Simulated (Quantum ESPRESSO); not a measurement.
**TePb2S under changes of volume**

One of the cells (31.788 Å³/atom); the others are scaled copies at fixed shape and fractional positions:

```
Pb Te S
1.0
     4.47449    0.00000    0.00000
     0.00000    4.47449    0.00000
     0.00000    0.00000    6.35085
Pb Te S
2 1 1
Direct
  0.50000 0.50000 0.50000
  0.00000 0.00000 0.00000
  0.50000 0.50000 0.00000
  0.00000 0.00000 0.50000
```

The cell comes from a database or a generator and needn't be the stable form of this composition.

```yaml
Program: Quantum ESPRESSO 7.5
Functional: PBEsol
Potentials_or_basis: GBRV 1.5 PBEsol
Cutoff: 612 eV
Density_cutoff: 4898 eV
k_mesh: 6 × 6 × 4
Occupations: fermi-dirac, width 0.05 eV
Spin: no spin polarisation
```

```tsv
volume (Å³/atom)	energy over the lowest point (meV/atom)	pressure (GPa)
29.880	0.00	-0.2
30.516	2.80	-1.2
31.152	9.21	-2.1
31.788	?	?
32.424	31.28	-3.5
33.059	46.35	-4.2
33.695	63.75	-4.7
```

Question: What does the run at 31.788 Å³/atom give?

Answer: Energy over the lowest point 18.81 meV/atom; pressure -2.9 GPa.

Worked out: A Birch-Murnaghan fit of order 3 (a polynomial in V^(-2/3)) to the other rows has its minimum at 29.74 Å³/atom, just outside them, with B0 = V·E''(V) = 48 GPa and B' = 4.0 at fixed shape and positions, which overstates the stiffness. It gives 18.80 meV/atom at 31.788 Å³/atom, against the run's 18.81, and -dE/dV = -2.8 GPa, against -2.9.

Energies are extrapolated to zero smearing.

Timing: 7 timed runs behind this (PBEsol single point; inputs of 4 atoms) needed 61 to 83 s of wall time each (median 76 s), on 2 MPI ranks of Intel Xeon Platinum 8259CL (Skylake/Cascade Lake). Launch command: `OMP_NUM_THREADS=1 mpirun -n 2 pw.x -nk 2 -in pw.in > pw.out`. The hosts were shared, so the times are rough.
